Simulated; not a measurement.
**MoF6: the cell at several levels of theory**

How does the equilibrium cell of MoF6 in the database structure depend on the functional? It is relaxed with PBE-D3(BJ) and r2SCAN+rVV10.

Code: an electronic-structure code. PAW datasets, plane waves, zero pressure. (Simulation; spin polarisation is off.)

## 1. The system as given

It is cubic, Im-3m (No. 229); a = 6.335 Å in the conventional setting, 18.16 Å³ an atom. Near Mo stand 6 F at 1.83 Å; near F stand 1 Mo at 1.83 Å.

As a file:

```cif
data_structure
_symmetry_space_group_name_H-M 'Im-3m'
_symmetry_Int_Tables_number 229
_cell_length_a 6.3347
_cell_length_b 6.3347
_cell_length_c 6.3347
_cell_angle_alpha 90.000
_cell_angle_beta 90.000
_cell_angle_gamma 90.000
_cell_volume 254.20
loop_
_atom_site_label
_atom_site_type_symbol
_atom_site_symmetry_multiplicity
_atom_site_Wyckoff_symbol
_atom_site_fract_x
_atom_site_fract_y
_atom_site_fract_z
_atom_site_occupancy
Mo1 Mo 2 a 0.00000 0.00000 0.00000 1
F1 F 12 e 0.00000 0.00000 0.71067 1
```

## 2. PBE-D3(BJ): cell and atoms

Contents of input.yaml:

```yaml
crystal:
  lattice:
    - [-3.1673432161, 3.1673432161, 3.1673432161]
    - [3.1673432161, -3.1673432161, 3.1673432161]
    - [3.1673432161, 3.1673432161, -3.1673432161]
  atoms:
    - { symbol: Mo, position: [0.0, 0.0, 0.0] }
    - { symbol: F, position: [0.71067122, 0.71067122, 0.0] }
    - { symbol: F, position: [0.28932878, 0.28932878, 0.0] }
    - { symbol: F, position: [0.0, 0.28932878, 0.28932878] }
    - { symbol: F, position: [0.0, 0.71067122, 0.71067122] }
    - { symbol: F, position: [0.71067122, 0.0, 0.71067122] }
    - { symbol: F, position: [0.28932878, 0.0, 0.28932878] }
kpoints:
  mp_grid: { grid: [6, 6, 6] }
hamiltonian:
  xc: pbe
  dispersion: d3bj
scf:
  occupations: { method: fermi_dirac, width: 0.02 }
relax:
  f_tol: 0.005
  cell: {}
output:
  write_density: true
  write_potential: true
  elf: true
  volumetric_format: npy
```

On the command line:

```sh
dft run input.yaml --threads 4 --pin off --max-ram 5529MiB --backend cpu --events-out ev --progress --plain --runs-dir out
```

Log:

```text
Warning: RAYON_NUM_THREADS=4 ignored (pool sized by the plan → 4); use --threads N
Engine: dft, aarch64-unknown-linux-gnu
Pseudopotentials: kind: paw
Pseudopotential: Mo, paw, valence charge 14, recommended cutoff 420 eV (normal), Mo.paw
Pseudopotential: F, paw, valence charge 7, recommended cutoff 420 eV (normal), F.paw
Functional definition: PBE
  parameter kappa = 0.804
  parameter beta = 0.06672455060314922
  exchange = pbe_x(kappa = kappa, mu = beta*pi^2/3)
  correlation = pbe_c(beta = beta)
Crystal: 7 atoms, lattice volume = 127.100 Å³
Basis set: ecut = 420 eV, 2491 PW (Γ), exchange–correlation on 80×80×80 points (8 copies of the dense FFT grid, shifted against one another)
Bands: 35, of which v1, the nominal top of the filled ones, is band 28 counted from 1 (27 counted from 0)
Symmetry: 48 space group operations
Space group: Im-3m (ITA 229), of the structure as read, at distance tolerance 5.0e-5 Å
k-points: 16 of 216
Non-local potential: Mo, projectors of the file, l = 0: 3, l = 1: 2, l = 2: 2, l = 3: 1
Non-local potential: F, projectors of the file, l = 0: 2, l = 1: 2, l = 2: 1
PAW form: soft (Blöchl's): semilocal exchange-correlation on the pseudo side does not see the compensation charge
PAW one-centre angular grid: Mo, 590 points (default); XC on 64 Gauss nodes
PAW one-centre angular grid: F, 110 points (default); XC on 64 Gauss nodes
Initial density: superposition of atomic densities (neutral atoms: chi_scale 0, normalization atom), corrected by the library's trained network
Initial wavefunctions: pseudopotential atomic-orbital guess
Functional: x = pbe(κ = 0.804, μ = 0.2195149727645171), c = pbe(β = 0.06672455060314922)
SCF iter   1: F=—  HF=-9807.644278 eV  |F-HF|=—  |Δ(HF+E_count)|=         —  Δρ=3.91e-3  dr2=3.69e-2  ethr=1.77e-3  ⟨swp⟩=6.7  Hψ=2372  notcnv=0
preconditioner: auto → Resta (q_TF=auto, 2.380 Å⁻¹)  ε∞=3.7  [insulator: Δε(μ)=4.395 eV  Ē_g=13.988 eV  σ=0.020 eV  W_gap=1.00  n_scr=18 (ndim 8)  ℏωp=22.8 eV  f_vac=0.394  D(μ)=0.00/eV (n_scr^D=0)  ε∞_Penn≈3.7]
SCF iter   2: F=—  HF=-9807.641475 eV  |F-HF|=—  |Δ(HF+E_count)|=   2.80e-3  Δρ=3.17e-3  dr2=9.82e-3  ethr=6.59e-5  ⟨swp⟩=2.7  Hψ=1133  notcnv=0  defer=25
SCF iter   3: F=—  HF=-9807.639624 eV  |F-HF|=—  |Δ(HF+E_count)|=   1.85e-3  Δρ=9.19e-4  dr2=1.25e-3  ethr=1.75e-5  ⟨swp⟩=2.0  Hψ=838  notcnv=0  defer=25
SCF iter   4: F=—  HF=-9807.639442 eV  |F-HF|=—  |Δ(HF+E_count)|=   1.82e-4  Δρ=2.95e-4  dr2=1.62e-4  ethr=2.23e-6  ⟨swp⟩=2.0  Hψ=798  notcnv=0  defer=25
SCF iter   5: F=—  HF=-9807.639419 eV  |F-HF|=—  |Δ(HF+E_count)|=   2.29e-5  Δρ=5.48e-5  dr2=4.92e-6  ethr=2.89e-7  ⟨swp⟩=3.0  Hψ=882  notcnv=0  defer=25
SCF iter   6: F=—  HF=-9807.639398 eV  |F-HF|=—  |Δ(HF+E_count)|=   2.13e-5  Δρ=9.97e-6  dr2=2.16e-7  ethr=8.79e-9  ⟨swp⟩=2.0  Hψ=823  notcnv=0  defer=25
SCF iter   7: F=-9807.639398 eV  HF=-9807.639398 eV  |F-HF|=9.74e-9  |Δ(HF+E_count)|=   9.89e-8  Δρ=2.53e-6  dr2=9.49e-9  ethr=1.79e-10  ⟨swp⟩=7.0  Hψ=3079  notcnv=0
SCF 1 converged in 7 iterations: F = -9807.639398 eV  dr2 = 9.49e-9
relax step   1: F+E_penalty+E_count = -9807.63939779 eV  Δ(F+E_penalty+E_count) = +0.000e0 eV  max|allowed force component| = 3.043e-1 eV/Å  Δτ_max = 0.0000 Å  P = +1.845 GPa  Ω = 127.100 Å³  (7 SCF iters, dr2 threshold 1.00e-7 eV, accepted)
Crystal: 7 atoms, lattice volume = 130.831 Å³
Basis set: ecut = 420 eV, 2587 PW (Γ), exchange–correlation on 80×80×80 points (8 copies of the dense FFT grid, shifted against one another)
Initial density: handed on by an earlier stage of this run
Initial wavefunctions: those handed on with the density
iter 1 solved again at ethr=8.33e-6 eV; its pass at ethr=3.10e-3 eV (dr2=4.67e-3 eV) is discarded
SCF iter   1: F=—  HF=-9807.640234 eV  |F-HF|=—  |Δ(HF+E_count)|=         —  Δρ=2.42e-3  dr2=4.33e-3  ethr=8.33e-6  ⟨swp⟩=1.9  Hψ=2525  notcnv=0
preconditioner: auto → Resta (q_TF=auto, 2.368 Å⁻¹)  ε∞=3.7  [insulator: Δε(μ)=4.229 eV  Ē_g=13.799 eV  σ=0.020 eV  W_gap=1.00  n_scr=18 (ndim 8)  ℏωp=22.5 eV  f_vac=0.403  D(μ)=0.00/eV (n_scr^D=0)  ε∞_Penn≈3.7]
SCF iter   2: F=—  HF=-9807.639162 eV  |F-HF|=—  |Δ(HF+E_count)|=   1.07e-3  Δρ=1.12e-3  dr2=1.02e-3  ethr=7.73e-6  ⟨swp⟩=2.1  Hψ=961  notcnv=0
SCF iter   3: F=—  HF=-9807.639050 eV  |F-HF|=—  |Δ(HF+E_count)|=   1.12e-4  Δρ=5.88e-4  dr2=3.74e-4  ethr=1.81e-6  ⟨swp⟩=2.0  Hψ=952  notcnv=0
SCF iter   4: F=—  HF=-9807.638953 eV  |F-HF|=—  |Δ(HF+E_count)|=   9.73e-5  Δρ=2.04e-4  dr2=2.50e-5  ethr=6.68e-7  ⟨swp⟩=2.9  Hψ=956  notcnv=0
SCF iter   5: F=—  HF=-9807.638947 eV  |F-HF|=—  |Δ(HF+E_count)|=   5.50e-6  Δρ=2.66e-5  dr2=7.02e-7  ethr=4.46e-8  ⟨swp⟩=2.0  Hψ=998  notcnv=0
SCF iter   6: F=-9807.638947 eV  HF=-9807.638947 eV  |F-HF|=9.21e-9  |Δ(HF+E_count)|=   2.73e-7  Δρ=4.24e-6  dr2=2.40e-8  ethr=1.25e-9  ⟨swp⟩=7.9  Hψ=3193  notcnv=0
SCF 2 converged in 6 iterations: F = -9807.638947 eV  dr2 = 2.40e-8
relax step   2: F+E_penalty+E_count = -9807.63894678 eV  Δ(F+E_penalty+E_count) = +4.510e-4 eV  max|allowed force component| = 5.001e-2 eV/Å  Δτ_max = 0.0099 Å  P = +0.201 GPa  Ω = 130.831 Å³  energy of the carried Pulay correction = -1.351e-2 eV  (6 SCF iters, dr2 threshold 7.00e-7 eV, accepted)
Crystal: 7 atoms, lattice volume = 130.711 Å³
iter 1 solved again at ethr=4.18e-8 eV; its pass at ethr=3.10e-3 eV (dr2=2.34e-5 eV) is discarded
SCF iter   1: F=—  HF=-9807.639625 eV  |F-HF|=—  |Δ(HF+E_count)|=         —  Δρ=2.26e-4  dr2=3.06e-5  ethr=4.18e-8  ⟨swp⟩=2.0  Hψ=2412  notcnv=0
preconditioner: auto → Resta (q_TF=auto, 2.369 Å⁻¹)  ε∞=3.7  [insulator: Δε(μ)=4.220 eV  Ē_g=13.795 eV  σ=0.020 eV  W_gap=1.00  n_scr=18 (ndim 8)  ℏωp=22.5 eV  f_vac=0.399  D(μ)=0.00/eV (n_scr^D=0)  ε∞_Penn≈3.7]
SCF iter   2: F=—  HF=-9807.639592 eV  |F-HF|=—  |Δ(HF+E_count)|=   3.37e-5  Δρ=1.09e-4  dr2=3.90e-6  ethr=4.18e-8  ⟨swp⟩=2.0  Hψ=992  notcnv=0
SCF iter   3: F=—  HF=-9807.639592 eV  |F-HF|=—  |Δ(HF+E_count)|=   5.94e-7  Δρ=4.40e-5  dr2=2.41e-6  ethr=6.96e-9  ⟨swp⟩=2.0  Hψ=897  notcnv=0
SCF iter   4: F=-9807.639592 eV  HF=-9807.639592 eV  |F-HF|=2.15e-8  |Δ(HF+E_count)|=   3.00e-7  Δρ=1.52e-5  dr2=1.41e-7  ethr=2.79e-10  ⟨swp⟩=6.9  Hψ=3477  notcnv=0
SCF 3 converged in 4 iterations: F = -9807.639592 eV  dr2 = 1.41e-7
relax step   3: F+E_penalty+E_count = -9807.63959179 eV  Δ(F+E_penalty+E_count) = -6.450e-4 eV  max|allowed force component| = 3.225e-4 eV/Å  Δτ_max = 0.0019 Å  P = +0.001 GPa  Ω = 130.711 Å³  energy of the carried Pulay correction = -1.308e-2 eV  (4 SCF iters, dr2 threshold 1.56e-7 eV, accepted)
[... 11 lines left out ...]
relax step   4: F+E_penalty+E_count = -9807.65589247 eV  Δ(F+E_penalty+E_count) = -1.630e-2 eV  max|allowed force component| = 1.074e-3 eV/Å  Δτ_max = 0.0000 Å  P = +0.249 GPa  Ω = 130.711 Å³  stress off target by 2.49e-1 GPa  SCF on the basis re-selected at this cell (its energy is not comparable with the rows above)  (7 SCF iters)
[... 10 lines left out ...]
relax step   5: F+E_penalty+E_count = -9807.65117572 eV  Δ(F+E_penalty+E_count) = +4.717e-3 eV  max|allowed force component| = 7.990e-5 eV/Å  Δτ_max = 0.0078 Å  P = +0.091 GPa  Ω = 132.495 Å³  energy of the carried Pulay correction = -6.578e-3 eV  (5 SCF iters, dr2 threshold 1.56e-7 eV, accepted)
[... 10 lines left out ...]
relax step   6: F+E_penalty+E_count = -9807.64723723 eV  Δ(F+E_penalty+E_count) = +3.938e-3 eV  max|allowed force component| = 4.596e-4 eV/Å  Δτ_max = 0.0047 Å  P = +0.004 GPa  Ω = 133.570 Å³  energy of the carried Pulay correction = -1.083e-2 eV  (6 SCF iters, dr2 threshold 2.08e-8 eV, accepted)
[... 9 lines left out ...]
relax step   7: F+E_penalty+E_count = -9807.65858950 eV  Δ(F+E_penalty+E_count) = -1.135e-2 eV  max|allowed force component| = 1.351e-3 eV/Å  Δτ_max = 0.0000 Å  P = +0.083 GPa  Ω = 133.570 Å³  stress off target by 8.31e-2 GPa  SCF on the basis re-selected at this cell (its energy is not comparable with the rows above)  (6 SCF iters)
[... 12 lines left out ...]
relax step   8: F+E_penalty+E_count = -9807.65550410 eV  Δ(F+E_penalty+E_count) = +3.085e-3 eV  max|allowed force component| = 3.992e-4 eV/Å  Δτ_max = 0.0041 Å  P = +0.019 GPa  Ω = 134.517 Å³  energy of the carried Pulay correction = -3.365e-3 eV  (6 SCF iters, dr2 threshold 1.73e-8 eV, accepted)
iter 1 solved again at ethr=3.58e-7 eV; its pass at ethr=3.10e-3 eV (dr2=2.00e-4 eV) is discarded
SCF iter   1: F=—  HF=-9807.658847 eV  |F-HF|=—  |Δ(HF+E_count)|=         —  Δρ=8.24e-5  dr2=1.21e-6  ethr=3.58e-7  ⟨swp⟩=3.0  Hψ=3891  notcnv=0
preconditioner: auto → Resta (q_TF=auto, 2.358 Å⁻¹)  ε∞=3.6  [insulator: Δε(μ)=4.224 eV  Ē_g=13.757 eV  σ=0.020 eV  W_gap=1.00  n_scr=18 (ndim 8)  ℏωp=22.2 eV  f_vac=0.414  D(μ)=0.00/eV (n_scr^D=0)  ε∞_Penn≈3.6]
SCF iter   2: F=—  HF=-9807.658900 eV  |F-HF|=—  |Δ(HF+E_count)|=   5.37e-5  Δρ=3.69e-5  dr2=5.41e-7  ethr=2.16e-9  ⟨swp⟩=2.0  Hψ=947  notcnv=0
SCF iter   3: F=—  HF=-9807.658921 eV  |F-HF|=—  |Δ(HF+E_count)|=   2.11e-5  Δρ=1.96e-5  dr2=1.59e-7  ethr=9.66e-10  ⟨swp⟩=2.8  Hψ=875  notcnv=0
SCF iter   4: F=—  HF=-9807.658927 eV  |F-HF|=—  |Δ(HF+E_count)|=   5.87e-6  Δρ=3.96e-6  dr2=5.83e-9  ethr=2.84e-10  ⟨swp⟩=2.2  Hψ=861  notcnv=0
SCF iter   5: F=—  HF=-9807.658927 eV  |F-HF|=—  |Δ(HF+E_count)|=   2.55e-7  Δρ=3.23e-7  dr2=1.66e-10  ethr=1.04e-11  ⟨swp⟩=2.1  Hψ=863  notcnv=0
SCF iter   6: F=-9807.658927 eV  HF=-9807.658927 eV  |F-HF|=5.46e-12  |Δ(HF+E_count)|=  5.38e-10  Δρ=1.12e-7  dr2=1.23e-11  ethr=1.00e-12  ⟨swp⟩=6.0  Hψ=2460  notcnv=0
SCF 9 converged in 6 iterations: F = -9807.658927 eV  dr2 = 1.23e-11
relax step   9: F+E_penalty+E_count = -9807.65892748 eV  Δ(F+E_penalty+E_count) = -3.423e-3 eV  max|allowed force component| = 7.283e-4 eV/Å  Δτ_max = 0.0000 Å  P = +0.033 GPa  Ω = 134.517 Å³  stress off target by 3.27e-2 GPa  SCF on the basis re-selected at this cell (its energy is not comparable with the rows above)  (6 SCF iters)
basis re-selected at this cell: Δ(F+E_penalty+E_count) = -3.423e-3 eV, ΔP = +0.013 GPa vs the last step (what re-selecting the basis moved, of the pressure what is left beyond the Pulay correction that the steps carried, after the strain that the cell walked since its last selection, with what the two solves' SCF thresholds leave and, on support functions, any second-order correction that the steps lacked; it is no measure of the basis error at this ecutwfc). This SCF's stress stands 3.27e-2 GPa from its target on what of the cell is left free (relax.cell.stress_tol is 5.00e-2 GPa) and its largest allowed force component is 7.28e-4 eV/Å (relax.f_tol is 5.00e-3 eV/Å): within both
SCF converged after 6 iterations
Free energy (F): -9807.658927 eV
Harris-Foulkes:  -9807.658927 eV  (|F-HF|=5.46e-12)
Internal energy: -9807.658927 eV  (E = F + TS)
E sigma→0 (E₀):  -9807.658927 eV
Fermi energy:    -1.010273 eV
--- Per-component energies (eV) ---
  E_band       = -798.183383
  E_kinetic    = 1663.774208
  E_local      = -7137.899758  (includes V_loc(G=0)·N_el)
  E_nonlocal   = 575.137167
  E_hartree    = 2734.316047
  E_xc         = -656.178012
  E_vxc        = -834.388524  (∫ρ·V_xc dr)
  E_paw        = -4399.092495  (= ΣΔE_a)
  E_vpaw       = -533.451087  (= ΣTr[D̂ρ^β])
  E_aug_tail   = 0.012531  (compensation charges beyond the density's cutoff)
  E_ewald      = -2587.317935
  E_disp       = -0.410682  (pairwise vdW)
  E_smearing   = -0.000000  (= −TS)
  E_closure    = 0.000000  (closes the sum)
  Σ components = -9807.658927   (vs F -9807.658927, Δ=0.00e0)
--- Forces (eV/Å), atoms counted from 1 ---
  atom   1  Mo    -0.00000000     0.00000000    -0.00000000
  atom   2  F     -0.00000000     0.00000000    -0.00072831
  atom   3  F     -0.00000000     0.00000000     0.00072831
  atom   4  F      0.00072831    -0.00000000    -0.00000000
  atom   5  F     -0.00072831     0.00000000    -0.00000000
  atom   6  F     -0.00000000    -0.00072831    -0.00000000
  atom   7  F      0.00000000     0.00072831    -0.00000000
  max |Σ_I F_I| component: 1.84e-18 eV/Å
--- Stress (GPa, compression-positive) ---
        0.032726       0.000000      -0.000000
       -0.000000       0.032726      -0.000000
        0.000000       0.000000       0.032726
  P = ⅓ Tr σ = 0.0327 GPa (0.327 kbar)
--- Band table (eV; the first three rows and the last of 16) ---
  k-point 0: bands = ["-63.9917", "-38.1647", "-38.1647", "-38.1647", "-23.3994", "-23.3295", "-23.3295", "-22.4324", "-22.4324", "-22.4324", "-7.1073", "-7.1073", "-6.1715", "-6.1715", "-6.1715", "-5.7620", "-4.2407", "-4.2407", "-4.2407", "-3.9485", "-3.9485", "-3.9485", "-3.5271", "-3.5271", "-3.5271", "-3.1166", "-3.1166", "-3.1166", "1.2110", "1.2110", "1.2110", "5.5894", "5.5894", "5.8870", "12.0167"]
  k-point 1: bands = ["-63.9918", "-38.1648", "-38.1647", "-38.1647", "-23.3858", "-23.3253", "-23.3160", "-22.4534", "-22.4492", "-22.4327", "-7.0836", "-7.0200", "-6.1926", "-6.1788", "-6.1487", "-5.6836", "-4.2973", "-4.2892", "-4.2452", "-3.9212", "-3.8968", "-3.8964", "-3.6561", "-3.6184", "-3.5333", "-3.1434", "-3.1321", "-3.1315", "1.1880", "1.1904", "1.2141", "5.6065", "5.6968", "6.1671", "10.8746"]
  k-point 2: bands = ["-63.9918", "-38.1649", "-38.1648", "-38.1647", "-23.3651", "-23.3081", "-23.2875", "-22.4979", "-22.4844", "-22.4331", "-7.0407", "-6.8220", "-6.2329", "-6.1898", "-6.1019", "-5.4706", "-4.4445", "-4.4415", "-4.2556", "-3.9535", "-3.8578", "-3.7878", "-3.7734", "-3.7640", "-3.5464", "-3.2061", "-3.1697", "-3.1642", "1.1416", "1.1457", "1.2201", "5.6321", "5.9123", "6.9532", "9.4481"]
  k-point 15: bands = ["-63.9917", "-38.1648", "-38.1648", "-38.1648", "-23.3637", "-23.3442", "-23.3442", "-22.4343", "-22.4343", "-22.4343", "-7.1514", "-7.1514", "-6.0985", "-6.0985", "-6.0985", "-5.6601", "-4.4518", "-4.4518", "-4.4518", "-3.7208", "-3.7208", "-3.7208", "-3.6153", "-3.6153", "-3.6153", "-3.1480", "-3.1480", "-3.1480", "1.2124", "1.2124", "1.2124", "5.3938", "5.3938", "9.5187", "9.5187"]
--- Relaxed structure (6 steps of the walk, 6 accepted, 3 SCFs on fresh bases) ---
  F+E_penalty+E_count = -9807.65892748 eV   max|allowed force component| = 7.283e-4 eV/Å   (the final SCF, on the basis selected at the relaxed cell)
  cell:  # Å, volume = 134.5167 Å³
    - [-3.227790602783024, 3.227790602783024, 3.227790602783024]
    - [3.227790602783024, -3.227790602783024, 3.227790602783024]
    - [3.227790602783024, 3.227790602783024, -3.227790602783024]
  atoms:
    - { symbol: Mo, position: [-3.9609752211670634e-19, -4.0587770784798316e-19, -1.9560371462553403e-19] }
    - { symbol: F, position: [0.7145527555301568, 0.7145527555301568, -1.9560371462553417e-19] }
    - { symbol: F, position: [0.28544724446984315, 0.28544724446984315, -1.9560371462553412e-19] }
    - { symbol: F, position: [-3.960975221167064e-19, 0.28544724446984315, 0.28544724446984315] }
    - { symbol: F, position: [-3.960975221167064e-19, 0.7145527555301568, 0.7145527555301568] }
    - { symbol: F, position: [0.7145527555301568, -4.0587770784798296e-19, 0.7145527555301568] }
    - { symbol: F, position: [0.28544724446984315, -4.05877707847983e-19, 0.28544724446984315] }
```

It took 11 s on 4 threads of Arm Neoverse V1, shared host; peak memory 0.39 GiB.

Step by step:

| step | energy change (meV/atom) | largest force (eV/Å) | pressure (GPa) | volume (Å³/atom) |
| --- | --- | --- | --- | --- |
| 1 | 0.0 | 0.3043 | 1.85 | 18.157 |
| 2 | 0.1 | 0.0500 | 0.20 | 18.690 |
| 3 | 0.0 | 0.0003 | 0.00 | 18.673 |
| 4 | -2.4 | 0.0011 | 0.25 | 18.673 |
| 5 | -1.7 | 0.0001 | 0.09 | 18.928 |
| 6 | -1.1 | 0.0005 | 0.00 | 19.081 |
| 7 | -2.7 | 0.0014 | 0.08 | 19.081 |
| 8 | -2.3 | 0.0004 | 0.02 | 19.217 |
| 9 | -2.8 | 0.0007 | 0.03 | 19.217 |

Steps 4, 7, 9 solve the same cell on a plane-wave basis chosen anew, so the energy can jump there without a move.

The table lists every geometry solved, with passes on a fresh basis, whose energies don't compare exactly with the rows above.

```
                       before   after   change
                a (Å)   6.335   6.456  +1.91 %
     volume (Å³/atom)  18.157  19.217  +5.84 %
shortest distance (Å)   1.833   1.843  +0.54 %
          space group   Im-3m   Im-3m     same
```

The maps below are laid out on this run's own conventional cell (a, b, c = 6.456, 6.456, 6.456 Å).

Density in a lattice plane of the grid's cell (edges 6.46 and 6.46 Å, at 0.000 of the third edge), which holds Mo and F.

Ten even steps from '0' (0.00 e/Å³) to '9' (13.35 e/Å³):
```
442001453000000035410024
210000110000000001100001
000000000000000000000000
210000000000000000000001
751000000000000000000015
962000000000000000000026
421000000000000000000012
000000000000000000000000
000000000000000000000000
000000000000000000000000
000000000000000000000000
000000000000000000000000
421000000000000000000012
962000000000000000000026
751000000000000000000015
210000000000000000000001
000000000000000000000000
210000110000000001100001
442001453000000035410024
443113796100000169731134
```
Columns run along the first of these edges and rows up along the second, over one cell in 24 and 20 even steps from the bottom left corner. Atoms in the plane (fractional): Mo at (0.00, 0.00), F at (0.00, 0.71), F at (0.00, 0.29), F at (0.29, 0.00), F at (0.71, 0.00).

ELF in the same plane.

Ten even steps from '0' (0.00) to '9' (0.83):
```
788348889972027998884388
774137999851015899973147
332112566520002566521123
887410012100000121001478
689830000000000000003898
689851000000000000015898
999741000000000000014799
987520000000000000002578
332100000000000000000123
000000000000000000000000
332100000000000000000123
987520000000000000002578
999741000000000000014799
689851000000000000015898
689830000000000000003898
887410012100000121001478
332112566520002566521123
774137999851015899973147
788348889972027998884388
268458658982028985685486
```
Columns run along the first of these edges and rows up along the second, over one cell in 24 and 20 even steps from the bottom left corner. Atoms in the plane (fractional): Mo at (0.00, 0.00), F at (0.00, 0.71), F at (0.00, 0.29), F at (0.29, 0.00), F at (0.71, 0.00).

Both are smooth fields of the valence electrons: close to the nuclei they are not physical.

Maxima of ELF outside the ion cores: 0.83 in the shell around F, 0.6 Å from F; 0.83 beside F, off the lines to its neighbours, 0.6 Å from F.

[end of part 1 of 2]
